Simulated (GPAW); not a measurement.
The system is InSe2.

```
In Se
1.0
     3.89489    0.00000    0.00000
     0.00000    3.89489    0.00000
     0.00000    0.00000    9.62623
In Se
2 4
Direct
  0.50000 0.00000 0.29353
  0.00000 0.50000 0.70647
  0.50000 0.50000 0.00000
  0.00000 0.00000 0.00000
  0.50000 0.00000 0.63379
  0.00000 0.50000 0.36621
```

The cell comes from a database or a generator and needn't be the stable form of this composition.

- Program: GPAW 26.7.0
- Task: relaxation of cell and atoms
- Functional: PBEsol
- Dispersion: D3
- Potentials or basis: PAW data sets generated in the run's folder for this functional
- Cutoff: 600 eV
- Basis: pw
- k mesh: 5 × 5 × 2
- Occupations: fermi-dirac, width 0.05 eV
- Spin: no spin polarisation

At the start: pressure -4.7 GPa; volume 24.34 Å³/atom.

Problem. Where does the relaxation end?

Solution. Over 19 steps the energy falls by 32.8 meV/atom and the volume is 22.23 Å³/atom (-8.7 %); space group P4/nmm (No. 129, to 0.05 Å).

Step by step:
```csv
step,energy change (eV),largest force (eV/Å),pressure (GPa),volume (Å³)
1,0.0000,0.1156,-4.72,146.03
2,-0.0224,0.1010,-4.44,145.29
3,-0.1627,0.1434,0.35,135.05
4,-0.1667,0.1171,-0.28,136.06
5,-0.1695,0.0988,-0.44,136.21
6,-0.1813,0.0155,-0.72,135.89
7,-0.1865,0.0730,-0.50,134.88
8,-0.1884,0.0950,-0.15,134.02
9,-0.1891,0.0878,0.02,133.67
10,-0.1902,0.0628,0.24,133.25
11,-0.1918,0.0327,0.38,132.90
12,-0.1936,0.0328,0.35,132.78
13,-0.1945,0.0462,0.17,132.97
14,-0.1949,0.0486,0.03,133.16
15,-0.1951,0.0514,-0.05,133.30
16,-0.1955,0.0509,-0.16,133.47
17,-0.1960,0.0408,-0.23,133.60
18,-0.1965,0.0199,-0.18,133.55
19,-0.1967,0.0088,-0.07,133.40
```

Final structure:
```yaml
crystal:
  lattice:
    - [3.81976, 0.00000, 0.00000]
    - [0.00000, 3.81976, 0.00000]
    - [0.00000, 0.00000, 9.14273]
  atoms:
    - { symbol: In, position: [0.50000, 0.00000, 0.29780] }
    - { symbol: In, position: [0.00000, 0.50000, 0.70220] }
    - { symbol: Se, position: [0.50000, 0.50000, 0.00000] }
    - { symbol: Se, position: [0.00000, 0.00000, 0.00000] }
    - { symbol: Se, position: [0.50000, 0.00000, 0.62982] }
    - { symbol: Se, position: [0.00000, 0.50000, 0.37018] }
```

Caveat: the real-space grid changes only in steps as the cell moves; pairwise dispersion overbinds metals, which lowers pressure and volume.

Run time: the PBEsol+D3 cell relaxation behind this (6 atoms in its input) took 5.2 min of wall time on one thread of AMD EPYC 9R45 (Zen 5). The host was shared with other jobs.
